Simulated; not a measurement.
# Co3W: a scan of the volume

This session on Co3W sets out to follow energy and moments against volume.

Program: an electronic-structure code. Level of theory: DFT r2SCAN, scalar-relativistic, plane waves, PAW. These are calculated values, not measurements.

5 further runs of the same task are left out: 4 that didn't finish, 1 set aside as unsound or not needed. Runs told in other sessions of the task aren't counted.

### Step 1. The system as given

It takes space group Pm-3m (No. 221, cubic). The conventional cell has a = 3.567 Å, b = 3.567 Å, c = 3.567 Å, α = 90.00°, β = 90.00°, γ = 90.00°. Co (site symmetry 4/mmm) is surrounded by 8 Co at 2.52 Å and 4 W at 2.52 Å. Around W (site symmetry m-3m) lie 12 Co at 2.52 Å.

Structure file:

```cif
data_structure
_symmetry_space_group_name_H-M 'Pm-3m'
_symmetry_Int_Tables_number 221
_cell_length_a 3.5669
_cell_length_b 3.5669
_cell_length_c 3.5669
_cell_angle_alpha 90.000
_cell_angle_beta 90.000
_cell_angle_gamma 90.000
_cell_volume 45.38
loop_
_atom_site_label
_atom_site_type_symbol
_atom_site_symmetry_multiplicity
_atom_site_Wyckoff_symbol
_atom_site_fract_x
_atom_site_fract_y
_atom_site_fract_z
_atom_site_occupancy
Co1 Co 3 c 0.50000 0.50000 0.00000 1
W1 W 1 a 0.00000 0.00000 0.00000 1
```

Source of the structure: the Materials Project (structure only). It is taken as it stands there.

### Step 2. The base input

input.yaml

```yaml
crystal:
  lattice:
    - [3.5668730067, 0.0, 0.0]
    - [0.0, 3.5668730067, 0.0]
    - [0.0, 0.0, 3.5668730067]
  atoms:
    - { symbol: Co, position: [0.5, 0.5, 0.0], spin: 0.54 }
    - { symbol: Co, position: [0.5, 0.0, 0.5], spin: 0.54 }
    - { symbol: Co, position: [0.0, 0.5, 0.5], spin: 0.54 }
    - { symbol: W, position: [0.0, 0.0, 0.0], spin: -0.21 }
basis:
  ecutwfc: 500
kpoints:
  mp_grid: { grid: [12, 12, 12] }
hamiltonian:
  xc: r2scan
scf:
  occupations: { method: gaussian, width: 0.1 }
output:
  forces: true
  stress: true
  eigenvalues: true
  populations: true
magnetization:
  spin_polarized: true
```


### Step 3. V/V0 = 0.8, start: ferromagnetic

input.yaml

```yaml
crystal:
  lattice:
    - [3.3111915838, 0.0, 0.0]
    - [0.0, 3.3111915838, 0.0]
    - [0.0, 0.0, 3.3111915838]
  atoms:
    - { symbol: Co, position: [0.5, 0.5, 0.0], spin: 3.0 }
    - { symbol: Co, position: [0.5, 0.0, 0.5], spin: 3.0 }
    - { symbol: Co, position: [0.0, 0.5, 0.5], spin: 3.0 }
    - { symbol: W, position: [0.0, 0.0, 0.0] }
basis:
  ecutwfc: 500
kpoints:
  mp_grid: { grid: [12, 12, 12] }
hamiltonian:
  xc: r2scan
scf:
  occupations: { method: gaussian, width: 0.1 }
  lower_state_search: "off"
output:
  forces: true
  stress: true
  eigenvalues: true
  populations: true
magnetization:
  spin_polarized: true
```

Command:

```console
$ dft run input.yaml --threads 1 --pin off --max-ram 2560MiB --backend cpu --events-out ev --progress --plain --runs-dir out
```

Standard output, cut to the lines that bear on the results:

```text
Warning: RAYON_NUM_THREADS=1 ignored (pool sized by the plan → 1); use --threads N
[...]
Pseudopotentials: kind: paw
Pseudopotential: Co, paw, valence charge 17, recommended cutoff 500 eV (meta_gga), Co.paw
Pseudopotential: W, paw, valence charge 14, recommended cutoff 500 eV (meta_gga), W.paw
Functional definition: r2SCAN
[...]
Crystal: 4 atoms, lattice volume = 36.304 Å³
Basis set: ecut = 500 eV, 925 PW (Γ), exchange–correlation on 100×100×100 points (64 copies of the dense FFT grid, shifted against one another)
Bands: 45, of which v1, the nominal top of the filled ones, is band 33 counted from 1 (32 counted from 0)
Symmetry: 48 space group operations
[...]
Fermi energy:    27.746755 eV
[...]
--- Forces (eV/Å), atoms counted from 1 ---
  atom   1  Co     0.00000000    -0.00000000     0.00000000
  atom   2  Co    -0.00000000    -0.00000000    -0.00000000
  atom   3  Co     0.00000000     0.00000000    -0.00000000
  atom   4  W     -0.00000000     0.00000000     0.00000000
[...]
--- Stress (GPa, compression-positive) ---
      107.441452      -0.000000       0.000000
        0.000000     107.441452       0.000000
        0.000000       0.000000     107.441452
  P = ⅓ Tr σ = 107.4415 GPa (1074.415 kbar)
--- Band table (eV; the first three rows and the last of 168) ---
[...]
--- Löwdin populations: 4 sites ---
  site symbol       q [e]    m [muB]
     0     Co     16.7768     0.3188
     1     Co     16.7768     0.3188
     2     Co     16.7768     0.3188
     3      W     13.9848    -0.1346
  spilling = 0.010534 (of n_electrons = 65.000000)
```

Wall time 3.5 min (1 thread of Intel Xeon at 2.50GHz (Skylake/Cascade Lake), shared host); peak memory 0.6 GiB.

Read-out: -6447.2282 eV/atom at zero smearing, pressure 107.44 GPa and no gap on the mesh. Site moments in spheres: Co +0.32 (×3), W -0.07 μB; cell moment 0.77 μB. The log warns that the starting moments were lost; that the state wasn't tested for a lower one.

### Step 4. V/V0 = 0.86, start: ferromagnetic

input.yaml: that of step 3 with these lines changed.

```diff
@@ -2,5 +2,5 @@
   lattice:
-    - [3.3111915838, 0.0, 0.0]
-    - [0.0, 3.3111915838, 0.0]
-    - [0.0, 0.0, 3.3111915838]
+    - [3.3919840202, 0.0, 0.0]
+    - [0.0, 3.3919840202, 0.0]
+    - [0.0, 0.0, 3.3919840202]
   atoms:
```

Command:

```console
$ dft run input.yaml --threads 1 --pin off --max-ram 2560MiB --backend cpu --events-out ev --progress --plain --runs-dir out
```

Standard output, cut to the lines that bear on the results:

```text
Warning: RAYON_NUM_THREADS=1 ignored (pool sized by the plan → 1); use --threads N
[...]
Pseudopotentials: kind: paw
Pseudopotential: Co, paw, valence charge 17, recommended cutoff 500 eV (meta_gga), Co.paw
Pseudopotential: W, paw, valence charge 14, recommended cutoff 500 eV (meta_gga), W.paw
Functional definition: r2SCAN
[...]
Crystal: 4 atoms, lattice volume = 39.027 Å³
[...]
--- Stress (GPa, compression-positive) ---
       61.744964       0.000000       0.000000
        0.000000      61.744964       0.000000
        0.000000       0.000000      61.744964
  P = ⅓ Tr σ = 61.7450 GPa (617.450 kbar)
--- Band table (eV; the first three rows and the last of 168) ---
[...]
--- Löwdin populations: 4 sites ---
  site symbol       q [e]    m [muB]
     0     Co     16.7722     0.3916
     1     Co     16.7722     0.3916
     2     Co     16.7722     0.3916
     3      W     13.9629    -0.1915
  spilling = 0.011083 (of n_electrons = 65.000000)
```

Run time: 2.9 min. Hardware: 1 thread of Intel Xeon at 2.50GHz (Skylake/Cascade Lake), shared host; peak memory 0.61 GiB.

Result: -6447.5823 eV/atom at zero smearing, pressure 61.74 GPa and no gap on the mesh. Site moments in spheres: Co +0.39 (×3), W -0.11 μB; cell moment 0.91 μB. The log warns that the state wasn't tested for a lower one.

### Step 5. V/V0 = 0.92, start: ferromagnetic

input.yaml: that of step 4 with these lines changed.

```diff
@@ -2,5 +2,5 @@
   lattice:
-    - [3.3919840202, 0.0, 0.0]
-    - [0.0, 3.3919840202, 0.0]
-    - [0.0, 0.0, 3.3919840202]
+    - [3.4691008309, 0.0, 0.0]
+    - [0.0, 3.4691008309, 0.0]
+    - [0.0, 0.0, 3.4691008309]
   atoms:
```

Command:

```console
$ dft run input.yaml --threads 1 --pin off --max-ram 2560MiB --backend cpu --events-out ev --progress --plain --runs-dir out
```

Standard output, cut to the lines that bear on the results:

```text
Warning: RAYON_NUM_THREADS=1 ignored (pool sized by the plan → 1); use --threads N
[...]
Pseudopotentials: kind: paw
Pseudopotential: Co, paw, valence charge 17, recommended cutoff 500 eV (meta_gga), Co.paw
Pseudopotential: W, paw, valence charge 14, recommended cutoff 500 eV (meta_gga), W.paw
Functional definition: r2SCAN
[...]
Crystal: 4 atoms, lattice volume = 41.749 Å³
[...]
--- Stress (GPa, compression-positive) ---
       29.031168       0.000000      -0.000000
        0.000000      29.031168       0.000000
        0.000000       0.000000      29.031168
  P = ⅓ Tr σ = 29.0312 GPa (290.312 kbar)
--- Band table (eV; the first three rows and the last of 168) ---
[...]
--- Löwdin populations: 4 sites ---
  site symbol       q [e]    m [muB]
     0     Co     16.7678     0.4295
     1     Co     16.7678     0.4295
     2     Co     16.7678     0.4295
     3      W     13.9439    -0.2378
  spilling = 0.011580 (of n_electrons = 65.000000)
```

Run time: 2.6 min. Hardware: 1 thread of Intel Xeon at 2.50GHz (Skylake/Cascade Lake), shared host; peak memory 0.64 GiB.

Read-out: -6447.7714 eV/atom at zero smearing, pressure 29.03 GPa and no gap on the mesh. Site moments in spheres: Co +0.43 (×3), W -0.14 μB; cell moment 0.96 μB. The log warns that the state wasn't tested for a lower one.

### Step 6. V/V0 = 0.96, start: ferromagnetic

input.yaml: that of step 5 with these lines changed.

```diff
@@ -2,5 +2,5 @@
   lattice:
-    - [3.4691008309, 0.0, 0.0]
-    - [0.0, 3.4691008309, 0.0]
-    - [0.0, 0.0, 3.4691008309]
+    - [3.5186661107, 0.0, 0.0]
+    - [0.0, 3.5186661107, 0.0]
+    - [0.0, 0.0, 3.5186661107]
   atoms:
```

Command:

```console
$ dft run input.yaml --threads 1 --pin off --max-ram 2560MiB --backend cpu --events-out ev --progress --plain --runs-dir out
```

Standard output, cut to the lines that bear on the results:

```text
Warning: RAYON_NUM_THREADS=1 ignored (pool sized by the plan → 1); use --threads N
[...]
Pseudopotentials: kind: paw
Pseudopotential: Co, paw, valence charge 17, recommended cutoff 500 eV (meta_gga), Co.paw
Pseudopotential: W, paw, valence charge 14, recommended cutoff 500 eV (meta_gga), W.paw
Functional definition: r2SCAN
[...]
Crystal: 4 atoms, lattice volume = 43.565 Å³
[...]
--- Stress (GPa, compression-positive) ---
       12.576954       0.000000       0.000000
        0.000000      12.576954       0.000000
        0.000000       0.000000      12.576954
  P = ⅓ Tr σ = 12.5770 GPa (125.770 kbar)
--- Band table (eV; the first three rows and the last of 168) ---
[...]
--- Löwdin populations: 4 sites ---
  site symbol       q [e]    m [muB]
     0     Co     16.7649     0.4535
     1     Co     16.7649     0.4535
     2     Co     16.7649     0.4535
     3      W     13.9336    -0.2686
  spilling = 0.011872 (of n_electrons = 65.000000)
```

It took 2.7 min on 1 thread of Intel Xeon at 2.50GHz (Skylake/Cascade Lake), shared host; peak memory 0.65 GiB.

Read-out: -6447.8294 eV/atom at zero smearing, pressure 12.58 GPa and no gap on the mesh. Site moments in spheres: Co +0.45 (×3), W -0.16 μB; cell moment 0.99 μB. The log warns that the state wasn't tested for a lower one.

(Continued in part 2 of 4.)
